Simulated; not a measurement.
# CrBiF3: a trial structure relaxed

Where does this trial cell of CrBiF3 go when cell and atoms are let free?

Method: DFT PBE, scalar-relativistic, plane waves, PAW.

### 1 The system as given

It takes space group Pm-3m (No. 221, cubic). The conventional cell has a = 4.171 Å, b = 4.171 Å, c = 4.171 Å, α = 90.00°, β = 90.00°, γ = 90.00°. Cr (site symmetry m-3m) has 12 F at 2.95 Å as nearest neighbours. Around Bi (site symmetry m-3m) lie 6 F at 2.09 Å. Around F (site symmetry 4/mmm) lie 2 Bi at 2.09 Å and 4 Cr at 2.95 Å.

As a file:

```
CELL_PARAMETERS angstrom
4.17114 0.00000 0.00000
0.00000 4.17114 0.00000
0.00000 0.00000 4.17114
ATOMIC_POSITIONS crystal
Cr 0.00000 0.00000 0.00000
Bi 0.50000 0.50000 0.50000
F 0.50000 0.50000 0.00000
F 0.50000 0.00000 0.50000
F 0.00000 0.50000 0.50000
```

The cell is invented: species swapped into a database cell of Ti3InC (Pm-3m, No. 221), with F on the Ti sites, Cr on the In sites and Bi on the C sites. The dimensions are guesses.

### 2 A first look at the guess

input.yaml reads:

```yaml
crystal:
  lattice:
    - [4.17113566, 0.0, 0.0]
    - [0.0, 4.17113566, 0.0]
    - [0.0, 0.0, 4.17113566]
  atoms:
    - { symbol: Cr, position: [0.0, 0.0, 0.0], spin: 3.0 }
    - { symbol: Bi, position: [0.5, 0.5, 0.5] }
    - { symbol: F, position: [0.5, 0.5, 0.0] }
    - { symbol: F, position: [0.5, 0.0, 0.5] }
    - { symbol: F, position: [0.0, 0.5, 0.5] }
basis:
  ecutwfc: 420
kpoints:
  mp_grid: { grid: [4, 4, 4] }
hamiltonian:
  xc: pbe
scf:
  occupations: { method: gaussian, width: 0.1 }
  lower_state_search: "off"
output:
  forces: true
  stress: true
  eigenvalues: true
  populations: true
magnetization:
  spin_polarized: true
```

Command:

```bash
dft run input.yaml --threads 1 --pin off --max-ram 2048MiB --backend cpu --events-out ev --progress --plain --runs-dir out
```

Standard output (excerpt; [...] marks lines left out):

```text
Warning: RAYON_NUM_THREADS=1 ignored (pool sized by the plan → 1); use --threads N
[...]
Pseudopotentials: kind: paw
Pseudopotential: Cr, paw, valence charge 14, recommended cutoff 420 eV (normal), Cr.paw
Pseudopotential: Bi, paw, valence charge 15, recommended cutoff 420 eV (normal), Bi.paw
Pseudopotential: F, paw, valence charge 7, recommended cutoff 420 eV (normal), F.paw
Functional definition: PBE
[...]
Crystal: 5 atoms, lattice volume = 72.571 Å³
Basis set: ecut = 420 eV, 1365 PW (Γ), exchange–correlation on 60×60×60 points (8 copies of the dense FFT grid, shifted against one another)
Bands: 32, of which v1, the nominal top of the filled ones, is band 25 counted from 1 (24 counted from 0)
Symmetry: 48 space group operations
Space group: Pm-3m (ITA 221), of the structure as read, at distance tolerance 4.2e-5 Å
Magnetic group: BNS 221.92 (UNI 1594), of the structure as read, at distance tolerance 4.2e-5 Å
k-points: 10 of 64
[...]
Starting moments: Σ|m| = 3 μB on 1 of 5 sites
[...]
SCF iter   1: F=—  HF=-18209.752204 eV  |F-HF|=—  |Δ(HF+E_count)|=         —  Δρ=2.57e-1 (↑1.90e-1 ↓2.57e-1)  dr2=1.87e2  dr2_m=8.57e-1  M=2.210 μB ∫|m|=2.211 μB  β_m=0.30  ethr=3.10e-3  ⟨swp⟩=6.0  Hψ=2481  notcnv=0
[...]
spin=Collinear: Kerker preconditioning applied to the charge; magnetization (m = ρ↑ − ρ↓) channel mixes plain (no charge-response kernel on spin).
[...]
SCF converged after 11 iterations
Magnetization: 5.9231 μB (27.9615 up, 22.0385 down)
Absolute magnetization: 5.9231 μB (∫|ρ↑−ρ↓|, with the PAW one-centre terms)
Spin contamination: 0.0047 ħ² per cell (⟨S²⟩ above its minimum at these occupations)
Per-site moments (μB) at R_I (Å): [(4.654437201907957, 1.2166433030544481), (0.019345190765143874, 0.8602967298749999), (0.07658681088323223, 0.8602967298749999), (0.07658681088323228, 0.8602967298749999), (0.07658681088323194, 0.8602967298749999)]
Free energy (F): -18193.886221 eV
[...]
E sigma→0 (E₀):  -18193.884394 eV
Entropy (-TS):   -0.003654 eV (-0.731 meV/atom)
Fermi energy:    12.012801 eV
[...]
--- Forces (eV/Å), atoms counted from 1 ---
  atom   1  Cr    -0.00000000     0.00000000     0.00000000
  atom   2  Bi     0.00000000    -0.00000000     0.00000000
  atom   3  F      0.00000000    -0.00000000     0.00000000
  atom   4  F      0.00000000    -0.00000000    -0.00000000
  atom   5  F      0.00000000    -0.00000000    -0.00000000
[...]
--- Stress (GPa, compression-positive) ---
       42.059259       0.000000       0.000000
       -0.000000      42.059259       0.000000
        0.000000       0.000000      42.059259
  P = ⅓ Tr σ = 42.0593 GPa (420.593 kbar)
--- Band table (eV; the first three rows and the last of 20) ---
[...]
--- Löwdin populations: 5 sites ---
  site symbol       q [e]    m [muB]
     0     Cr     13.8454     5.5366
     1     Bi     13.3967     0.1670
     2      F      7.5288     0.0655
     3      F      7.5288     0.0655
     4      F      7.5288     0.0655
  spilling = 0.003430 (of n_electrons = 50.000000)
```

It took 5.9 s on 1 thread of Arm Neoverse V1, shared host; peak memory 0.34 GiB.

By site:

```csv
atom,moment in the atom's sphere (μB),Löwdin electrons
Cr1,4.65,13.85
Bi2,0.02,13.40
F3,0.08,7.53
F4,0.08,7.53
F5,0.08,7.53
```

The Löwdin counts miss 0.17 of the 50 electrons, which the atomic orbitals do not span, so they are no charges.

Read-out: pressure 42.1 GPa, largest force 0.00 eV/Å, gap on this mesh none (metal). A guess like this is first relaxed loosely on the coarse mesh.

### 3 A loose first relaxation

Edit input.yaml of step 2 so:

```diff
@@ -27 +27,6 @@
   spin_polarized: true
+relax:
+  adjacent_minimum: "off"
+  f_tol: 0.04
+  max_steps: 70
+  cell: { stress_tol: 0.4 }
```

Command:

```bash
dft run input.yaml --threads 1 --pin off --max-ram 2048MiB --backend cpu --events-out ev --progress --plain --runs-dir out
```

Standard output:

```text
Warning: RAYON_NUM_THREADS=1 ignored (pool sized by the plan → 1); use --threads N
Engine: dft, aarch64-unknown-linux-gnu
[... 5 set-up lines as earlier in the session ...]
  parameter kappa = 0.804
  parameter beta = 0.06672455060314922
  exchange = pbe_x(kappa = kappa, mu = beta*pi^2/3)
  correlation = pbe_c(beta = beta)
Crystal: 5 atoms, lattice volume = 72.571 Å³
Basis set: ecut = 420 eV, 1365 PW (Γ), exchange–correlation on 60×60×60 points (8 copies of the dense FFT grid, shifted against one another)
Bands: 32, of which v1, the nominal top of the filled ones, is band 25 counted from 1 (24 counted from 0)
[... 2 set-up lines as earlier in the session ...]
Magnetic group: BNS 221.92 (UNI 1594), of the structure as read, at distance tolerance 4.2e-5 Å
k-points: 10 of 64
Non-local potential: Cr, projectors of the file, l = 0: 3, l = 1: 2, l = 2: 3, l = 3: 1
Non-local potential: Bi, projectors of the file, l = 0: 2, l = 1: 2, l = 2: 2, l = 3: 2
Non-local potential: F, projectors of the file, l = 0: 2, l = 1: 2, l = 2: 1
PAW form: soft (Blöchl's): semilocal exchange-correlation on the pseudo side does not see the compensation charge
PAW one-centre angular grid: Cr, 590 points (default); XC on 64 Gauss nodes
PAW one-centre angular grid: Bi, 590 points (default); XC on 64 Gauss nodes
PAW one-centre angular grid: F, 110 points (default); XC on 64 Gauss nodes
Initial density: superposition of atomic densities (chi_scale 0.1, normalization cell, long waves kept (reshape's long-wave potential 0.06 eV rms))
Starting moments: Σ|m| = 3 μB on 1 of 5 sites
Initial wavefunctions: pseudopotential atomic-orbital guess
Functional: x = pbe(κ = 0.804, μ = 0.2195149727645171), c = pbe(β = 0.06672455060314922)
SCF iter   1: F=—  HF=-18209.752205 eV  |F-HF|=—  |Δ(HF+E_count)|=         —  Δρ=2.57e-1 (↑1.90e-1 ↓2.57e-1)  dr2=1.87e2  dr2_m=8.57e-1  M=2.210 μB ∫|m|=2.211 μB  β_m=0.30  ethr=3.10e-3  ⟨swp⟩=6.0  Hψ=2481  notcnv=0
preconditioner: auto → Kerker (q_TF=auto, 2.564 Å⁻¹)  [metal: Δε(μ)=0.011 eV  Ē_g=15.057 eV  σ=0.100 eV  W_gap=0.06  n_scr=18 (ndim 8)  ℏωp=28.2 eV  f_vac=0.000  D(μ)=8.60/eV (n_scr^D=122)]
spin=Collinear: Kerker preconditioning applied to the charge; magnetization (m = ρ↑ − ρ↓) channel mixes plain (no charge-response kernel on spin).
SCF iter   2: F=—  HF=-18194.068433 eV  |F-HF|=—  |Δ(HF+E_count)|=    1.57e1  Δρ=9.13e-2 (↑4.70e-2 ↓9.13e-2)  dr2=4.86e0  dr2_m=1.41e0  M=4.757 μB ∫|m|=4.757 μB  β_m=0.30  ethr=3.10e-3  ⟨swp⟩=3.8  Hψ=1589  notcnv=0  defer=29
Mixer restart at iter 2: flushing history
spin-set hold released at iteration 2 (the charge has settled, or the pull on large starting moments outlasts its swing): the magnetisation degrees of freedom join the quasi-Newton model from the next iteration; the mixer history was flushed
SCF iter   3: F=—  HF=-18193.407248 eV  |F-HF|=—  |Δ(HF+E_count)|=   6.61e-1  Δρ=6.35e-2 (↑6.06e-2 ↓6.35e-2)  dr2=1.16e0  dr2_m=2.29e0  M=5.595 μB ∫|m|=5.595 μB  β_m=0.46  ethr=3.10e-3  ⟨swp⟩=3.0  Hψ=1426  notcnv=0  defer=26
SCF iter   4: F=—  HF=-18193.759252 eV  |F-HF|=—  |Δ(HF+E_count)|=   3.52e-1  Δρ=4.02e-2 (↑4.02e-2 ↓3.52e-2)  dr2=7.03e-1  dr2_m=8.51e-1  M=5.746 μB ∫|m|=5.746 μB  β_m=0.73  ethr=2.31e-3  ⟨swp⟩=2.0  Hψ=975  notcnv=0  defer=22
SCF iter   5: F=—  HF=-18193.909400 eV  |F-HF|=—  |Δ(HF+E_count)|=   1.50e-1  Δρ=5.66e-3 (↑5.66e-3 ↓3.87e-3)  dr2=1.41e-1  dr2_m=3.30e-3  M=5.912 μB ∫|m|=5.912 μB  β_m=0.86  ethr=1.41e-3  ⟨swp⟩=3.0  Hψ=1209  notcnv=0  defer=15
SCF iter   6: F=—  HF=-18193.890878 eV  |F-HF|=—  |Δ(HF+E_count)|=   1.85e-2  Δρ=1.88e-3 (↑1.85e-3 ↓1.88e-3)  dr2=1.88e-2  dr2_m=2.33e-4  M=5.923 μB ∫|m|=5.923 μB  β_m=0.93  ethr=2.82e-4  ⟨swp⟩=2.3  Hψ=876  notcnv=0  defer=15
SCF iter   7: F=—  HF=-18193.886949 eV  |F-HF|=—  |Δ(HF+E_count)|=   3.93e-3  Δρ=1.16e-3 (↑1.16e-3 ↓8.45e-4)  dr2=1.92e-3  dr2_m=1.11e-4  M=5.926 μB ∫|m|=5.926 μB  β_m=0.89  ethr=3.77e-5  ⟨swp⟩=2.1  Hψ=971  notcnv=0  defer=15
SCF iter   8: F=—  HF=-18193.886481 eV  |F-HF|=—  |Δ(HF+E_count)|=   4.68e-4  Δρ=5.17e-4 (↑4.21e-4 ↓5.17e-4)  dr2=4.68e-4  dr2_m=1.98e-5  M=5.925 μB ∫|m|=5.925 μB  β_m=0.92  ethr=3.85e-6  ⟨swp⟩=2.0  Hψ=1043  notcnv=0  defer=15
SCF iter   9: F=—  HF=-18193.886351 eV  |F-HF|=—  |Δ(HF+E_count)|=   1.30e-4  Δρ=1.34e-4 (↑1.34e-4 ↓1.12e-4)  dr2=4.68e-5  dr2_m=3.50e-6  M=5.924 μB ∫|m|=5.924 μB  β_m=0.96  ethr=9.37e-7  ⟨swp⟩=2.0  Hψ=877  notcnv=0  defer=15
SCF iter  10: F=—  HF=-18193.886222 eV  |F-HF|=—  |Δ(HF+E_count)|=   1.29e-4  Δρ=8.02e-5 (↑8.02e-5 ↓3.13e-5)  dr2=9.12e-6  dr2_m=1.05e-6  M=5.923 μB ∫|m|=5.923 μB  β_m=0.98  ethr=9.36e-8  ⟨swp⟩=2.1  Hψ=933  notcnv=0  defer=15
iter 11 did not close the SCF: its close was put off until two iterations running show no level that it waits for move by more than its bar (scf_convergence_deferred on its scf_iter line)
SCF iter  11: F=-18193.886221 eV  HF=-18193.886221 eV  |F-HF|=1.88e-8  |Δ(HF+E_count)|=   6.29e-7  Δρ=5.65e-6 (↑5.04e-6 ↓5.65e-6)  dr2=2.64e-8  dr2_m=7.72e-9  M=5.923 μB ∫|m|=5.923 μB  β_m=0.98  ethr=2.00e-10  ⟨swp⟩=8.3  Hψ=3346  notcnv=0
iter 12 did not close the SCF: its close was put off until two iterations running show no level that it waits for move by more than its bar (scf_convergence_deferred on its scf_iter line)
SCF iter  12: F=-18193.886221 eV  HF=-18193.886221 eV  |F-HF|=2.25e-9  |Δ(HF+E_count)|=   3.01e-8  Δρ=3.02e-6 (↑3.02e-6 ↓1.17e-6)  dr2=7.95e-9  dr2_m=1.38e-9  M=5.923 μB ∫|m|=5.923 μB  β_m=0.99  ethr=5.28e-11  ⟨swp⟩=2.4  Hψ=2049  notcnv=0
SCF iter  13: F=-18193.886221 eV  HF=-18193.886221 eV  |F-HF|=1.27e-10  |Δ(HF+E_count)|=   1.32e-9  Δρ=7.37e-7 (↑7.37e-7 ↓4.03e-7)  dr2=5.97e-10  dr2_m=4.06e-11  M=5.923 μB ∫|m|=5.923 μB  ethr=1.59e-11  ⟨swp⟩=1.1  Hψ=1842  notcnv=0
SCF 1 converged in 13 iterations: F = -18193.886221 eV  dr2 = 5.97e-10
relax step   1: F+E_penalty+E_count = -18193.88622111 eV  Δ(F+E_penalty+E_count) = +0.000e0 eV  max|allowed force component| = 4.986e-28 eV/Å  Δτ_max = 0.0000 Å  P = +42.059 GPa  Ω = 72.571 Å³  (13 SCF iters, dr2 threshold 1.00e-7 eV, accepted)
[... from here on, the SCF cycles and remarks between the steps are left out ...]
relax step   2: F+E_penalty+E_count = -18195.77835026 eV  Δ(F+E_penalty+E_count) = -1.892e0 eV  max|allowed force component| = 4.849e-29 eV/Å  Δτ_max = 0.0000 Å  P = +15.873 GPa  Ω = 83.710 Å³  energy of the carried Pulay correction = -3.406e-2 eV  (10 SCF iters, dr2 threshold 5.00e-7 eV, accepted)
relax step   3: F+E_penalty+E_count = -18196.24521157 eV  Δ(F+E_penalty+E_count) = -4.669e-1 eV  max|allowed force component| = 4.184e-29 eV/Å  Δτ_max = 0.0000 Å  P = +3.159 GPa  Ω = 92.270 Å³  energy of the carried Pulay correction = -5.713e-2 eV  (9 SCF iters, dr2 threshold 5.00e-7 eV, accepted)
relax step   4: F+E_penalty+E_count = -18196.26415729 eV  Δ(F+E_penalty+E_count) = -1.895e-2 eV  max|allowed force component| = 3.282e-29 eV/Å  Δτ_max = 0.0000 Å  P = +0.207 GPa  Ω = 94.674 Å³  energy of the carried Pulay correction = -6.320e-2 eV  (7 SCF iters, dr2 threshold 5.00e-7 eV, accepted)
relax step   5: F+E_penalty+E_count = -18196.59801306 eV  Δ(F+E_penalty+E_count) = -3.339e-1 eV  max|allowed force component| = 1.165e-29 eV/Å  Δτ_max = 0.0000 Å  P = +5.217 GPa  Ω = 94.674 Å³  stress off target by 5.22e0 GPa  SCF on the basis re-selected at this cell (its energy is not comparable with the rows above)  (9 SCF iters)
relax step   6: F+E_penalty+E_count = -18196.68217639 eV  Δ(F+E_penalty+E_count) = -8.416e-2 eV  max|allowed force component| = 1.093e-28 eV/Å  Δτ_max = 0.0000 Å  P = +2.000 GPa  Ω = 99.105 Å³  energy of the carried Pulay correction = -1.392e-2 eV  (8 SCF iters, dr2 threshold 5.00e-7 eV, accepted)
relax step   7: F+E_penalty+E_count = -18196.68942852 eV  Δ(F+E_penalty+E_count) = -7.252e-3 eV  max|allowed force component| = 3.499e-29 eV/Å  Δτ_max = 0.0000 Å  P = +0.220 GPa  Ω = 102.074 Å³  energy of the carried Pulay correction = -2.681e-2 eV  (8 SCF iters, dr2 threshold 5.00e-7 eV, accepted)
relax step   8: F+E_penalty+E_count = -18196.71868124 eV  Δ(F+E_penalty+E_count) = -2.925e-2 eV  max|allowed force component| = 3.379e-29 eV/Å  Δτ_max = 0.0000 Å  P = +0.325 GPa  Ω = 102.074 Å³  stress off target by 3.25e-1 GPa  SCF on the basis re-selected at this cell (its energy is not comparable with the rows above)  (7 SCF iters)
basis re-selected at this cell: Δ(F+E_penalty+E_count) = -2.925e-2 eV, ΔP = +0.105 GPa vs the last step (what re-selecting the basis moved, of the pressure what is left beyond the Pulay correction that the steps carried, after the strain that the cell walked since its last selection, with what the two solves' SCF thresholds leave and, on support functions, any second-order correction that the steps lacked; it is no measure of the basis error at this ecutwfc). This SCF's stress stands 3.25e-1 GPa from its target on what of the cell is left free (relax.cell.stress_tol is 4.00e-1 GPa) and its largest allowed force component is 3.38e-29 eV/Å (relax.f_tol is 4.00e-2 eV/Å): within both
SCF converged after 7 iterations
Magnetization: 5.8439 μB (27.9220 up, 22.0780 down)
Absolute magnetization: 5.8447 μB (∫|ρ↑−ρ↓|, with the PAW one-centre terms)
Spin contamination: 0.0289 ħ² per cell (⟨S²⟩ above its minimum at these occupations)
Per-site moments (μB) at R_I (Å): [(4.813470087012007, 1.3631628589103557), (0.039089401399331855, 0.9639017013971535), (0.06013215636975554, 0.9639017013971535), (0.06013215636975534, 0.9639017013971535), (0.060132156369755316, 0.9639017013971535)]
Free energy (F): -18196.718681 eV
Harris-Foulkes:  -18196.718681 eV  (|F-HF|=3.67e-10)
Internal energy: -18196.708892 eV  (E = F + TS)
E sigma→0 (E₀):  -18196.713787 eV
Entropy (-TS):   -0.009789 eV (-1.958 meV/atom)
Fermi energy:    6.902753 eV
--- Per-component energies (eV) ---
  E_band       = -580.360123
  E_kinetic    = 1261.273499
  E_local      = -5549.460557  (includes V_loc(G=0)·N_el)
  E_nonlocal   = 876.072816
  E_hartree    = 2097.090760
  E_xc         = -526.597595
  E_vxc        = -623.509964  (∫ρ·V_xc dr)
  E_paw        = -12468.807980  (= ΣΔE_a)
  E_vpaw       = -738.925972  (= ΣTr[D̂ρ^β])
  E_aug_tail   = 0.006086  (compensation charges beyond the density's cutoff)
  E_ewald      = -3886.285919
  E_smearing   = -0.009789  (= −TS)
  E_closure    = -0.000000  (closes the sum)
  Σ components = -18196.718681   (vs F -18196.718681, Δ=0.00e0)
--- Forces (eV/Å), atoms counted from 1 ---
  atom   1  Cr    -0.00000000    -0.00000000    -0.00000000
  atom   2  Bi     0.00000000     0.00000000    -0.00000000
  atom   3  F      0.00000000    -0.00000000    -0.00000000
  atom   4  F     -0.00000000     0.00000000     0.00000000
  atom   5  F      0.00000000    -0.00000000     0.00000000
  max |Σ_I F_I| component: 4.14e-29 eV/Å
--- Stress (GPa, compression-positive) ---
        0.324784       0.000000       0.000000
        0.000000       0.324784       0.000000
        0.000000       0.000000       0.324784
  P = ⅓ Tr σ = 0.3248 GPa (3.248 kbar)
--- Band table (eV; the first three rows and the last of 20) ---
  k-point 0 ↑: bands = ["-64.9405", "-36.3983", "-36.3983", "-36.3983", "-18.9065", "-18.9065", "-18.2023", "-18.0344", "-18.0344", "-18.0344", "-16.8101", "-16.8101", "-3.9740", "-1.4643", "-1.4643", "-1.4643", "0.9012", "0.9012", "0.9012", "1.0208", "1.0208", "1.0208", "5.2778", "6.0161", "6.0161", "6.2441", "6.2441", "6.2441", "9.8852", "9.8852", "9.8852", "13.3901"]
[... 3 lines left out ...]
--- Relaxed structure (6 steps of the walk, 6 accepted, 2 SCFs on fresh bases) ---
  F+E_penalty+E_count = -18196.71868124 eV   max|allowed force component| = 3.379e-29 eV/Å   (the final SCF, on the basis selected at the relaxed cell)
  cell:  # Å, volume = 102.0743 Å³
    - [4.673462794652865, -5.2120479119979563e-33, 2.054325274013051e-33]
    - [-3.350315632423629e-33, 4.673462794652865, 2.5679065925163143e-34]
    - [1.925929944387236e-33, 2.5679065925163143e-34, 4.673462794652865]
  atoms:
    - { symbol: Cr, position: [1.2312745505491669e-33, -2.4625491010905884e-34, 1.7237843707672792e-34] }
    - { symbol: Bi, position: [0.5, 0.5, 0.5] }
    - { symbol: F, position: [0.5, 0.5, -3.201313831419688e-34] }
    - { symbol: F, position: [0.5, -1.0158015042008715e-33, 0.5] }
    - { symbol: F, position: [2.77036773872699e-34, 0.5, 0.5] }
--- Löwdin populations: 5 sites ---
  site symbol       q [e]    m [muB]
     0     Cr     13.6381     5.4401
     1     Bi     13.4962     0.2263
     2      F      7.5689     0.0527
     3      F      7.5689     0.0527
     4      F      7.5689     0.0527
  spilling = 0.003182 (of n_electrons = 50.000000)
```

Run time: 35 s. Hardware: 1 thread of Arm Neoverse V1, shared host; peak memory 0.38 GiB.

Relaxation path:

| step | energy from step 1 (eV/cell) | largest force component (eV/Å) | pressure (GPa) | volume (Å³) |
| --- | --- | --- | --- | --- |
| 1 | 0.0000 | 0.0000 | 42.06 | 72.57 |
| 2 | -1.8921 | 0.0000 | 15.87 | 83.71 |
| 3 | -2.3590 | 0.0000 | 3.16 | 92.27 |
| 4 | -2.3779 | 0.0000 | 0.21 | 94.67 |
| 5 | -2.7118 | 0.0000 | 5.22 | 94.67 |
| 6 | -2.7960 | 0.0000 | 2.00 | 99.11 |
| 7 | -2.8032 | 0.0000 | 0.22 | 102.07 |
| 8 | -2.8325 | 0.0000 | 0.32 | 102.07 |

Step 1 is the start. Steps 5, 8 each repeat the geometry before them on a plane-wave basis chosen anew, so the energy can jump there without any move.

|  | before | after | change |
| --- | --- | --- | --- |
| a (Å) | 4.171 | 4.673 | +12.0 % |
| b (Å) | 4.171 | 4.673 | +12.0 % |
| c (Å) | 4.171 | 4.673 | +12.0 % |
| volume (Å³/atom) | 14.51 | 20.41 | +40.7 % |
| shortest distance (Å) | 2.086 | 2.337 | +12.0 % |
| space group (0.01 Å) | Pm-3m | Pm-3m | same |

Forces and stress were held to the start's 48 operations: a distortion of lower symmetry was not tested.

By site:

```csv
atom,moment in the atom's sphere (μB),Löwdin electrons
Cr1,4.81,13.64
Bi2,0.04,13.50
F3,0.06,7.57
F4,0.06,7.57
F5,0.06,7.57
```

The Löwdin counts miss 0.16 of the 50 electrons, which the atomic orbitals do not span, so they are no charges.

(Part 1 of 2 ends here.)
